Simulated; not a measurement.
# KNa2: a trial structure relaxed

Aim: relax KNa2 from this start, structure listed in a database for this formula (P6_3/mmc, No. 194), and see where it ends.

Program: an electronic-structure code. Level of theory: DFT PBE, scalar-relativistic, plane waves, PAW. These are calculated values, not measurements.

## 1. The starting structure

The structure is hexagonal, space group P6_3/mmc (No. 194). The conventional cell has a = 7.389 Å, b = 7.389 Å, c = 12.421 Å, α = 90.00°, β = 90.00°, γ = 120.00°. K (site symmetry 3m) has 12 Na at 4.34 to 4.42 Å as nearest neighbours. Around Na (site symmetry mm2) lie 6 Na at 3.68 to 3.77 Å. Around Na (site symmetry -3m) lie 6 Na at 3.77 Å and 6 K at 4.34 Å.

Coordinates:

```cif
data_structure
_symmetry_space_group_name_H-M 'P 1'
_symmetry_Int_Tables_number 1
_cell_length_a 7.3888
_cell_length_b 7.3888
_cell_length_c 12.4214
_cell_angle_alpha 90.000
_cell_angle_beta 90.000
_cell_angle_gamma 120.000
_cell_volume 587.28
loop_
_atom_site_label
_atom_site_type_symbol
_atom_site_fract_x
_atom_site_fract_y
_atom_site_fract_z
_atom_site_occupancy
K1 K 0.66667 0.33333 0.93783 1
K2 K 0.33333 0.66667 0.43783 1
K3 K 0.33333 0.66667 0.06217 1
K4 K 0.66667 0.33333 0.56217 1
Na1 Na 0.33422 0.16711 0.25000 1
Na2 Na 0.16711 0.83289 0.75000 1
Na3 Na 0.16711 0.33422 0.75000 1
Na4 Na 0.83289 0.66578 0.25000 1
Na5 Na 0.83289 0.16711 0.25000 1
Na6 Na 0.00000 0.00000 0.00000 1
Na7 Na 0.66578 0.83289 0.75000 1
Na8 Na 0.00000 0.00000 0.50000 1
```

## 2. A first look at the start

File input.yaml:

```yaml
crystal:
  lattice:
    - [7.3887848438, 0.0, 0.0]
    - [-3.6943924219, 6.3988753778, 0.0]
    - [0.0, 0.0, 12.42137652]
  atoms:
    - { symbol: K, position: [0.66666667, 0.33333333, 0.93782803] }
    - { symbol: K, position: [0.33333333, 0.66666667, 0.43782803] }
    - { symbol: K, position: [0.33333333, 0.66666667, 0.06217197] }
    - { symbol: K, position: [0.66666667, 0.33333333, 0.56217197] }
    - { symbol: Na, position: [0.33422394, 0.16711197, 0.25] }
    - { symbol: Na, position: [0.16711197, 0.83288803, 0.75] }
    - { symbol: Na, position: [0.16711197, 0.33422394, 0.75] }
    - { symbol: Na, position: [0.83288803, 0.66577606, 0.25] }
    - { symbol: Na, position: [0.83288803, 0.16711197, 0.25] }
    - { symbol: Na, position: [0.0, 0.0, 0.0] }
    - { symbol: Na, position: [0.66577606, 0.83288803, 0.75] }
    - { symbol: Na, position: [0.0, 0.0, 0.5] }
basis:
  ecutwfc: 420
kpoints:
  mp_grid: { grid: [3, 3, 2] }
hamiltonian:
  xc: pbe
scf:
  occupations: { method: gaussian, width: 0.1 }
  lower_state_search: "off"
output:
  forces: true
  stress: true
  eigenvalues: true
```

The run is started by

```sh
$ dft run input.yaml --threads 1 --pin off --max-ram 2560MiB --backend cpu --events-out ev --progress --plain --runs-dir out
```

The log of the run, shortened:

```text
Warning: RAYON_NUM_THREADS=1 ignored (pool sized by the plan → 1); use --threads N
[...]
Pseudopotentials: kind: paw
Pseudopotential: K, paw, valence charge 9, recommended cutoff 420 eV (normal), K.paw
Pseudopotential: Na, paw, valence charge 9, recommended cutoff 420 eV (normal), Na.paw
Functional definition: PBE
[...]
Crystal: 12 atoms, lattice volume = 587.282 Å³
Basis set: ecut = 420 eV, 11513 PW (Γ), exchange–correlation on 100×100×180 points (8 copies of the dense FFT grid, shifted against one another)
Bands: 66, of which v1, the nominal top of the filled ones, is band 54 counted from 1 (53 counted from 0)
Symmetry: 24 space group operations
Space group: P63/mmc (ITA 194), of the structure as read, at distance tolerance 8.4e-5 Å
[...]
Entropy (-TS):   -0.042815 eV (-3.568 meV/atom)
Fermi energy:    1.842688 eV
[...]
--- Forces (eV/Å), atoms counted from 1 ---
  atom   1  K      0.00000000     0.00000000     0.02464693
  atom   2  K      0.00000000    -0.00000000     0.02464693
  atom   3  K      0.00000000    -0.00000000    -0.02464693
  atom   4  K      0.00000000     0.00000000    -0.02464693
  atom   5  Na     0.01233036     0.00711894     0.00000000
  atom   6  Na     0.01233036    -0.00711894     0.00000000
  atom   7  Na     0.00000000     0.01423787     0.00000000
  atom   8  Na    -0.00000000    -0.01423787     0.00000000
[...]
--- Stress (GPa, compression-positive) ---
       -0.381705       0.000000       0.000000
        0.000000      -0.381705      -0.000000
        0.000000      -0.000000       0.505298
  P = ⅓ Tr σ = -0.0860 GPa (-0.860 kbar)
--- Band table (eV; the first three rows and the last of 6) ---
[...]
```

Run time: 11 s. Hardware: 1 thread of Arm Neoverse V2, shared host; peak memory 0.7 GiB.

From the probe: pressure -0.1 GPa, largest force 0.02 eV/Å, gap on this mesh none (metal). The gap decides the next run's mesh: 6×6×4 points.

## 3. Relaxing cell and atoms

Edit input.yaml of step 2 so:

```diff
@@ -21,3 +21,3 @@
 kpoints:
-  mp_grid: { grid: [3, 3, 2] }
+  mp_grid: { grid: [6, 6, 4] }
 hamiltonian:
@@ -26,3 +26,2 @@
   occupations: { method: gaussian, width: 0.1 }
-  lower_state_search: "off"
 output:
@@ -31 +30,6 @@
   eigenvalues: true
+relax:
+  adjacent_minimum: "off"
+  f_tol: 0.01
+  max_steps: 80
+  cell: { stress_tol: 0.05 }
```

The run is started by

```sh
$ dft run input.yaml --threads 1 --pin off --max-ram 2560MiB --backend cpu --events-out ev --progress --plain --runs-dir out
```

The log of the run:

```text
Warning: RAYON_NUM_THREADS=1 ignored (pool sized by the plan → 1); use --threads N
Engine: dft, aarch64-unknown-linux-gnu
Pseudopotentials: kind: paw
Pseudopotential: K, paw, valence charge 9, recommended cutoff 420 eV (normal), K.paw
Pseudopotential: Na, paw, valence charge 9, recommended cutoff 420 eV (normal), Na.paw
Functional definition: PBE
  parameter kappa = 0.804
  parameter beta = 0.06672455060314922
  exchange = pbe_x(kappa = kappa, mu = beta*pi^2/3)
  correlation = pbe_c(beta = beta)
Crystal: 12 atoms, lattice volume = 587.282 Å³
Basis set: ecut = 420 eV, 11513 PW (Γ), exchange–correlation on 100×100×180 points (8 copies of the dense FFT grid, shifted against one another)
Bands: 66, of which v1, the nominal top of the filled ones, is band 54 counted from 1 (53 counted from 0)
Symmetry: 24 space group operations
Space group: P63/mmc (ITA 194), of the structure as read, at distance tolerance 8.4e-5 Å
k-points: 21 of 144
Non-local potential: K, projectors of the file, l = 0: 3, l = 1: 2, l = 2: 2
Non-local potential: Na, projectors of the file, l = 0: 3, l = 1: 2, l = 2: 1
PAW form: soft (Blöchl's): semilocal exchange-correlation on the pseudo side does not see the compensation charge
PAW one-centre angular grid: K, 110 points (default); XC on 64 Gauss nodes
PAW one-centre angular grid: Na, 110 points (default); XC on 64 Gauss nodes
Initial density: superposition of atomic densities (neutral atoms: chi_scale 0, normalization atom), corrected by the library's trained network
Initial wavefunctions: pseudopotential atomic-orbital guess
Functional: x = pbe(κ = 0.804, μ = 0.2195149727645171), c = pbe(β = 0.06672455060314922)
SCF iter   1: F=—  HF=-18042.566294 eV  |F-HF|=—  |Δ(HF+E_count)|=         —  Δρ=5.30e-4  dr2=7.66e-3  ethr=1.77e-3  ⟨swp⟩=10.8  Hψ=6787  notcnv=0
preconditioner: auto → Kerker (q_TF=auto, 2.057 Å⁻¹)  [metal: Δε(μ)=0.055 eV  Ē_g=2.525 eV  σ=0.100 eV  W_gap=0.30  n_scr=98 (ndim 8)  ℏωp=5.3 eV  f_vac=0.000  D(μ)=5.99/eV (n_scr^D=22)]
SCF iter   2: F=—  HF=-18042.565571 eV  |F-HF|=—  |Δ(HF+E_count)|=   7.23e-4  Δρ=3.60e-4  dr2=4.55e-3  ethr=7.10e-6  ⟨swp⟩=2.0  Hψ=2538  notcnv=0  defer=1
SCF iter   3: F=—  HF=-18042.564694 eV  |F-HF|=—  |Δ(HF+E_count)|=   8.77e-4  Δρ=1.70e-4  dr2=9.79e-4  ethr=4.21e-6  ⟨swp⟩=2.0  Hψ=1408  notcnv=0  defer=1
SCF iter   4: F=—  HF=-18042.564328 eV  |F-HF|=—  |Δ(HF+E_count)|=   3.67e-4  Δρ=5.65e-5  dr2=3.41e-5  ethr=9.07e-7  ⟨swp⟩=2.0  Hψ=1421  notcnv=0  defer=1
SCF iter   5: F=—  HF=-18042.564281 eV  |F-HF|=—  |Δ(HF+E_count)|=   4.67e-5  Δρ=2.02e-5  dr2=5.66e-6  ethr=3.15e-8  ⟨swp⟩=2.8  Hψ=2538  notcnv=0  defer=1
SCF iter   6: F=—  HF=-18042.564281 eV  |F-HF|=—  |Δ(HF+E_count)|=   1.86e-7  Δρ=9.41e-6  dr2=8.20e-7  ethr=5.24e-9  ⟨swp⟩=3.0  Hψ=2391  notcnv=0  defer=1
SCF iter   7: F=-18042.564280 eV  HF=-18042.564280 eV  |F-HF|=7.28e-11  |Δ(HF+E_count)|=   1.65e-7  Δρ=2.70e-6  dr2=5.10e-8  ethr=9.26e-11  ⟨swp⟩=9.8  Hψ=7028  notcnv=0
SCF 1 converged in 7 iterations: F = -18042.564280 eV  dr2 = 5.10e-8
relax step   1: F+E_penalty+E_count = -18042.56428047 eV  Δ(F+E_penalty+E_count) = +0.000e0 eV  max|allowed force component| = 4.381e-3 eV/Å  Δτ_max = 0.0000 Å  P = -0.099 GPa  Ω = 587.282 Å³  (7 SCF iters, dr2 threshold 1.00e-7 eV, accepted)
Crystal: 12 atoms, lattice volume = 585.401 Å³
Basis set: ecut = 420 eV, 11465 PW (Γ), exchange–correlation on 100×100×180 points (8 copies of the dense FFT grid, shifted against one another)
Initial density: handed on by an earlier stage of this run
Initial wavefunctions: those handed on with the density
iter 1 solved again at ethr=6.65e-8 eV; its pass at ethr=3.10e-3 eV (dr2=7.19e-5 eV) is discarded
SCF iter   1: F=—  HF=-18042.566592 eV  |F-HF|=—  |Δ(HF+E_count)|=         —  Δρ=1.94e-5  dr2=4.77e-6  ethr=6.65e-8  ⟨swp⟩=3.8  Hψ=7074  notcnv=0
preconditioner: auto → Kerker (q_TF=auto, 2.059 Å⁻¹)  [metal: Δε(μ)=0.051 eV  Ē_g=2.524 eV  σ=0.100 eV  W_gap=0.28  n_scr=98 (ndim 8)  ℏωp=5.3 eV  f_vac=0.000  D(μ)=5.90/eV (n_scr^D=22)]
SCF iter   2: F=—  HF=-18042.566628 eV  |F-HF|=—  |Δ(HF+E_count)|=   3.62e-5  Δρ=1.26e-5  dr2=2.57e-6  ethr=4.42e-9  ⟨swp⟩=1.2  Hψ=1648  notcnv=0
SCF iter   3: F=—  HF=-18042.566629 eV  |F-HF|=—  |Δ(HF+E_count)|=   2.55e-7  Δρ=4.46e-6  dr2=3.19e-7  ethr=2.38e-9  ⟨swp⟩=2.0  Hψ=1509  notcnv=0
SCF iter   4: F=-18042.566629 eV  HF=-18042.566629 eV  |F-HF|=2.92e-8  |Δ(HF+E_count)|=   2.06e-8  Δρ=1.74e-6  dr2=5.58e-8  ethr=1.04e-10  ⟨swp⟩=6.8  Hψ=4708  notcnv=0
SCF 2 converged in 4 iterations: F = -18042.566629 eV  dr2 = 5.58e-8
relax step   2: F+E_penalty+E_count = -18042.56662860 eV  Δ(F+E_penalty+E_count) = -2.348e-3 eV  max|allowed force component| = 3.399e-3 eV/Å  Δτ_max = 0.0019 Å  P = -0.082 GPa  Ω = 585.401 Å³  energy of the carried Pulay correction = +1.358e-5 eV  (4 SCF iters, dr2 threshold 1.13e-7 eV, accepted)
Crystal: 12 atoms, lattice volume = 575.892 Å³
Basis set: ecut = 420 eV, 11285 PW (Γ), exchange–correlation on 100×100×180 points (8 copies of the dense FFT grid, shifted against one another)
iter 1 solved again at ethr=1.06e-7 eV; its pass at ethr=3.10e-3 eV (dr2=1.14e-4 eV) is discarded
SCF iter   1: F=—  HF=-18042.571996 eV  |F-HF|=—  |Δ(HF+E_count)|=         —  Δρ=9.57e-5  dr2=1.08e-4  ethr=1.06e-7  ⟨swp⟩=3.1  Hψ=8005  notcnv=0
preconditioner: auto → Kerker (q_TF=auto, 2.064 Å⁻¹)  [metal: Δε(μ)=0.036 eV  Ē_g=2.544 eV  σ=0.100 eV  W_gap=0.20  n_scr=96 (ndim 8)  ℏωp=5.4 eV  f_vac=0.000  D(μ)=5.67/eV (n_scr^D=22)]
SCF iter   2: F=—  HF=-18042.572004 eV  |F-HF|=—  |Δ(HF+E_count)|=   8.58e-6  Δρ=6.46e-5  dr2=6.09e-5  ethr=1.00e-7  ⟨swp⟩=1.0  Hψ=1386  notcnv=0
SCF iter   3: F=—  HF=-18042.571959 eV  |F-HF|=—  |Δ(HF+E_count)|=   4.55e-5  Δρ=2.24e-5  dr2=9.08e-6  ethr=5.64e-8  ⟨swp⟩=2.0  Hψ=1507  notcnv=0
SCF iter   4: F=—  HF=-18042.571959 eV  |F-HF|=—  |Δ(HF+E_count)|=   2.35e-7  Δρ=8.94e-6  dr2=1.52e-6  ethr=8.41e-9  ⟨swp⟩=3.0  Hψ=2575  notcnv=0
SCF iter   5: F=—  HF=-18042.571958 eV  |F-HF|=—  |Δ(HF+E_count)|=   3.34e-7  Δρ=3.06e-6  dr2=1.90e-7  ethr=1.41e-9  ⟨swp⟩=2.0  Hψ=1509  notcnv=0
SCF iter   6: F=-18042.571958 eV  HF=-18042.571958 eV  |F-HF|=2.35e-9  |Δ(HF+E_count)|=   3.89e-8  Δρ=1.10e-6  dr2=1.59e-8  ethr=7.37e-11  ⟨swp⟩=6.5  Hψ=4847  notcnv=0
SCF 3 converged in 6 iterations: F = -18042.571958 eV  dr2 = 1.59e-8
relax step   3: F+E_penalty+E_count = -18042.57195827 eV  Δ(F+E_penalty+E_count) = -5.330e-3 eV  max|allowed force component| = 2.785e-3 eV/Å  Δτ_max = 0.0058 Å  P = +0.008 GPa  Ω = 575.892 Å³  energy of the carried Pulay correction = +8.290e-5 eV  (6 SCF iters, dr2 threshold 7.96e-8 eV, accepted)
Initial wavefunctions: pseudopotential atomic-orbital guess (no wavefunctions were taken with the density)
iter 1 solved again at ethr=1.77e-8 eV; its pass at ethr=3.10e-3 eV (dr2=1.91e-5 eV) is discarded
SCF iter   1: F=—  HF=-18042.572037 eV  |F-HF|=—  |Δ(HF+E_count)|=         —  Δρ=9.61e-6  dr2=8.79e-8  ethr=1.77e-8  ⟨swp⟩=4.4  Hψ=11095  notcnv=0
preconditioner: auto → Kerker (q_TF=auto, 2.064 Å⁻¹)  [metal: Δε(μ)=0.036 eV  Ē_g=2.544 eV  σ=0.100 eV  W_gap=0.20  n_scr=96 (ndim 8)  ℏωp=5.4 eV  f_vac=0.000  D(μ)=5.68/eV (n_scr^D=22)]
SCF iter   2: F=—  HF=-18042.571829 eV  |F-HF|=—  |Δ(HF+E_count)|=   2.08e-4  Δρ=4.77e-6  dr2=2.70e-8  ethr=8.14e-11  ⟨swp⟩=2.0  Hψ=2509  notcnv=0
SCF iter   3: F=—  HF=-18042.571829 eV  |F-HF|=—  |Δ(HF+E_count)|=   3.53e-8  Δρ=8.41e-7  dr2=5.27e-9  ethr=2.50e-11  ⟨swp⟩=2.0  Hψ=1506  notcnv=0
SCF iter   4: F=—  HF=-18042.571829 eV  |F-HF|=—  |Δ(HF+E_count)|=  6.69e-10  Δρ=2.67e-7  dr2=1.57e-9  ethr=4.88e-12  ⟨swp⟩=1.9  Hψ=1442  notcnv=0
SCF iter   5: F=—  HF=-18042.571829 eV  |F-HF|=—  |Δ(HF+E_count)|=  2.26e-10  Δρ=1.37e-7  dr2=1.41e-10  ethr=1.45e-12  ⟨swp⟩=3.0  Hψ=2544  notcnv=0
SCF iter   6: F=-18042.571829 eV  HF=-18042.571829 eV  |F-HF|=7.28e-12  |Δ(HF+E_count)|=  6.18e-11  Δρ=4.16e-8  dr2=2.21e-11  ethr=1.00e-12  ⟨swp⟩=7.4  Hψ=4901  notcnv=0
SCF 4 converged in 6 iterations: F = -18042.571829 eV  dr2 = 2.21e-11
relax step   4: F+E_penalty+E_count = -18042.57182904 eV  Δ(F+E_penalty+E_count) = +1.292e-4 eV  max|allowed force component| = 2.784e-3 eV/Å  Δτ_max = 0.0000 Å  P = +0.009 GPa  Ω = 575.892 Å³  stress off target by 1.45e-2 GPa  SCF on the basis re-selected at this cell (its energy is not comparable with the rows above)  (6 SCF iters)
basis re-selected at this cell: Δ(F+E_penalty+E_count) = +1.292e-4 eV, ΔP = +0.001 GPa vs the last step (what re-selecting the basis moved, of the pressure what is left beyond the Pulay correction that the steps carried, after the strain that the cell walked since its last selection, with what the two solves' SCF thresholds leave and, on support functions, any second-order correction that the steps lacked; it is no measure of the basis error at this ecutwfc). This SCF's stress stands 1.45e-2 GPa from its target on what of the cell is left free (relax.cell.stress_tol is 5.00e-2 GPa) and its largest allowed force component is 2.78e-3 eV/Å (relax.f_tol is 1.00e-2 eV/Å): within both
SCF converged after 6 iterations
Free energy (F): -18042.571829 eV
Harris-Foulkes:  -18042.571829 eV  (|F-HF|=7.28e-12)
Internal energy: -18042.543452 eV  (E = F + TS)
E sigma→0 (E₀):  -18042.557640 eV
Entropy (-TS):   -0.028377 eV (-2.365 meV/atom)
Fermi energy:    1.845408 eV
--- Per-component energies (eV) ---
  E_band       = -2489.292765
  E_kinetic    = 1971.121788
  E_local      = -14868.213110  (includes V_loc(G=0)·N_el)
  E_nonlocal   = 972.285247
  E_hartree    = 5458.727827
  E_xc         = -842.178427
  E_vxc        = -1046.815010  (∫ρ·V_xc dr)
  E_paw        = -5232.745271  (= ΣΔE_a)
  E_vpaw       = -435.126896  (= ΣTr[D̂ρ^β])
  E_aug_tail   = -0.000222  (compensation charges beyond the density's cutoff)
  E_ewald      = -5501.541283
  E_smearing   = -0.028377  (= −TS)
  E_closure    = -0.000000  (closes the sum)
  Σ components = -18042.571829   (vs F -18042.571829, Δ=0.00e0)
--- Forces (eV/Å), atoms counted from 1 ---
  atom   1  K     -0.00000000    -0.00000000     0.00278372
  atom   2  K      0.00000000     0.00000000     0.00278372
  atom   3  K      0.00000000     0.00000000    -0.00278372
  atom   4  K     -0.00000000    -0.00000000    -0.00278372
  atom   5  Na    -0.00057426    -0.00033155    -0.00000000
  atom   6  Na    -0.00057426     0.00033155     0.00000000
  atom   7  Na    -0.00000000    -0.00066310    -0.00000000
  atom   8  Na    -0.00000000     0.00066310     0.00000000
  atom   9  Na     0.00057426    -0.00033155    -0.00000000
  atom  10  Na    -0.00000000    -0.00000000     0.00000000
  atom  11  Na     0.00057426     0.00033155     0.00000000
  atom  12  Na     0.00000000    -0.00000000     0.00000000
  max |Σ_I F_I| component: 1.52e-18 eV/Å
--- Stress (GPa, compression-positive) ---
        0.006327       0.000000      -0.000000
        0.000000       0.006327      -0.000000
       -0.000000      -0.000000       0.014505
  P = ⅓ Tr σ = 0.0091 GPa (0.091 kbar)
--- Band table (eV; the first three rows and the last of 21) ---
  k-point 0: bands = ["-51.2548", "-51.2547", "-51.2514", "-51.2513", "-51.2503", "-51.2503", "-51.2503", "-51.2503", "-30.0525", "-30.0515", "-30.0493", "-30.0483", "-23.1871", "-23.1840", "-23.1827", "-23.1827", "-23.1826", "-23.1824", "-23.1824", "-23.1811", "-23.1811", "-23.1780", "-23.1780", "-23.1758", "-23.1727", "-23.1727", "-23.1691", "-23.1691", "-23.1689", "-23.1689", "-23.1659", "-23.1622", "-23.1562", "-23.1562", "-23.1558", "-23.1558", "-13.5557", "-13.5557", "-13.5531", "-13.5531", "-13.5490", "-13.5479", "-13.5259", "-13.5259", "-13.5248", "-13.5234", "-13.5234", "-13.5231", "-1.0069", "-0.0903", "0.2306", "2.3492", "2.4072", "2.4072", "2.7476", "2.7892", "2.8126", "2.8126", "3.1826", "3.1826", "3.2080", "3.2080", "3.2448", "3.3527", "3.3527", "3.5711"]
  k-point 1: bands = ["-51.2548", "-51.2547", "-51.2514", "-51.2513", "-51.2503", "-51.2503", "-51.2503", "-51.2503", "-30.0524", "-30.0517", "-30.0491", "-30.0485", "-23.1868", "-23.1851", "-23.1826", "-23.1826", "-23.1824", "-23.1824", "-23.1811", "-23.1808", "-23.1808", "-23.1787", "-23.1787", "-23.1768", "-23.1719", "-23.1719", "-23.1695", "-23.1695", "-23.1689", "-23.1689", "-23.1652", "-23.1626", "-23.1561", "-23.1561", "-23.1559", "-23.1559", "-13.5553", "-13.5553", "-13.5535", "-13.5535", "-13.5488", "-13.5480", "-13.5255", "-13.5255", "-13.5246", "-13.5238", "-13.5238", "-13.5234", "-0.9392", "-0.4144", "0.6702", "2.0698", "2.4620", "2.4620", "2.4903", "2.7186", "2.8250", "2.8250", "2.9300", "2.9300", "3.0990", "3.0990", "3.4552", "3.6428", "3.7155", "3.7155"]
  k-point 2: bands = ["-51.2548", "-51.2548", "-51.2513", "-51.2513", "-51.2503", "-51.2503", "-51.2503", "-51.2503", "-30.0521", "-30.0521", "-30.0488", "-30.0488", "-23.1862", "-23.1862", "-23.1825", "-23.1825", "-23.1825", "-23.1825", "-23.1799", "-23.1799", "-23.1799", "-23.1799", "-23.1788", "-23.1788", "-23.1706", "-23.1706", "-23.1706", "-23.1706", "-23.1689", "-23.1689", "-23.1638", "-23.1638", "-23.1560", "-23.1560", "-23.1560", "-23.1560", "-13.5544", "-13.5544", "-13.5544", "-13.5544", "-13.5484", "-13.5484", "-13.5246", "-13.5246", "-13.5246", "-13.5246", "-13.5240", "-13.5240", "-0.7384", "-0.7384", "1.3361", "1.3361", "2.5993", "2.5993", "2.6238", "2.6238", "2.6238", "2.6238", "2.9625", "2.9625", "2.9625", "2.9625", "3.4987", "3.4987", "4.0418", "4.0418"]
  k-point 20: bands = ["-51.2548", "-51.2548", "-51.2509", "-51.2509", "-51.2508", "-51.2508", "-51.2503", "-51.2503", "-30.0509", "-30.0509", "-30.0499", "-30.0499", "-23.1819", "-23.1819", "-23.1818", "-23.1818", "-23.1816", "-23.1816", "-23.1788", "-23.1788", "-23.1760", "-23.1760", "-23.1755", "-23.1755", "-23.1719", "-23.1719", "-23.1706", "-23.1706", "-23.1698", "-23.1698", "-23.1686", "-23.1686", "-23.1611", "-23.1611", "-23.1580", "-23.1580", "-13.5588", "-13.5588", "-13.5541", "-13.5541", "-13.5454", "-13.5454", "-13.5326", "-13.5326", "-13.5206", "-13.5206", "-13.5196", "-13.5196", "0.2556", "0.2556", "0.5479", "0.5479", "0.8304", "0.8304", "2.1837", "2.1837", "2.6874", "2.6874", "2.7106", "2.7106", "3.8053", "3.8053", "3.8122", "3.8122", "4.1169", "4.1169"]
--- Relaxed structure (3 steps of the walk, 3 accepted, 1 SCFs on fresh bases) ---
  F+E_penalty+E_count = -18042.57182904 eV   max|allowed force component| = 2.784e-3 eV/Å   (the final SCF, on the basis selected at the relaxed cell)
  cell:  # Å, volume = 575.8918 Å³
    - [7.3913974857178, 7.165293381241949e-33, 4.814624011111191e-34]
    - [-3.6956987428589, 6.4011379921000415, -1.8104579594422693e-33]
    - [8.093923278136733e-34, -2.9995127442506724e-33, 12.171865979997445]
  atoms:
    - { symbol: K, position: [0.6666666666666667, 0.3333333333333334, 0.9372977686165316] }
    - { symbol: K, position: [0.3333333333333334, 0.6666666666666669, 0.4372977686165314] }
    - { symbol: K, position: [0.3333333333333334, 0.6666666666666669, 0.06270223138346866] }
    - { symbol: K, position: [0.6666666666666667, 0.3333333333333334, 0.5627022313834686] }
    - { symbol: Na, position: [0.3353061201239928, 0.1676530600619964, 0.25000000000000006] }
    - { symbol: Na, position: [0.16765306006199635, 0.8323469399380038, 0.75] }
    - { symbol: Na, position: [0.1676530600619964, 0.3353061201239928, 0.75] }
    - { symbol: Na, position: [0.8323469399380037, 0.6646938798760075, 0.25000000000000006] }
    - { symbol: Na, position: [0.8323469399380037, 0.1676530600619964, 0.25000000000000006] }
    - { symbol: Na, position: [1.9152048139605255e-21, -3.5299242330033773e-20, -4.685473572138823e-37] }
    - { symbol: Na, position: [0.6646938798760075, 0.8323469399380038, 0.75] }
    - { symbol: Na, position: [1.9152048139605308e-21, -3.529924233003376e-20, 0.5000000000000001] }
```

It took 2.9 min on 1 thread of Arm Neoverse V2, shared host; peak memory 0.94 GiB.

Step by step:

| step | energy from step 1 (eV/cell) | largest force component (eV/Å) | pressure (GPa) | volume (Å³) |
| --- | --- | --- | --- | --- |
| 1 | 0.0000 | 0.0044 | -0.10 | 587.28 |
| 2 | -0.0023 | 0.0034 | -0.08 | 585.40 |
| 3 | -0.0077 | 0.0028 | 0.01 | 575.89 |
| 4 | -0.0075 | 0.0028 | 0.01 | 575.89 |

Step 1 is the start. Step 4 repeats the geometry before it on a plane-wave basis chosen anew for that cell, so its energy need not be comparable with the rows above.

|  | before | after | change |
| --- | --- | --- | --- |
| a (Å) | 7.389 | 7.391 | 0.0 % |
| b (Å) | 7.389 | 7.391 | 0.0 % |
| c (Å) | 12.421 | 12.172 | -2.0 % |
| volume (Å³/atom) | 48.94 | 47.99 | -1.9 % |
| shortest distance (Å) | 3.685 | 3.674 | -0.3 % |
| space group (0.01 Å) | P6_3/mmc | P6_3/mmc | same |

Forces and stress were held to the start's 24 operations: a distortion of lower symmetry was not tested.

[end of part 1 of 2]
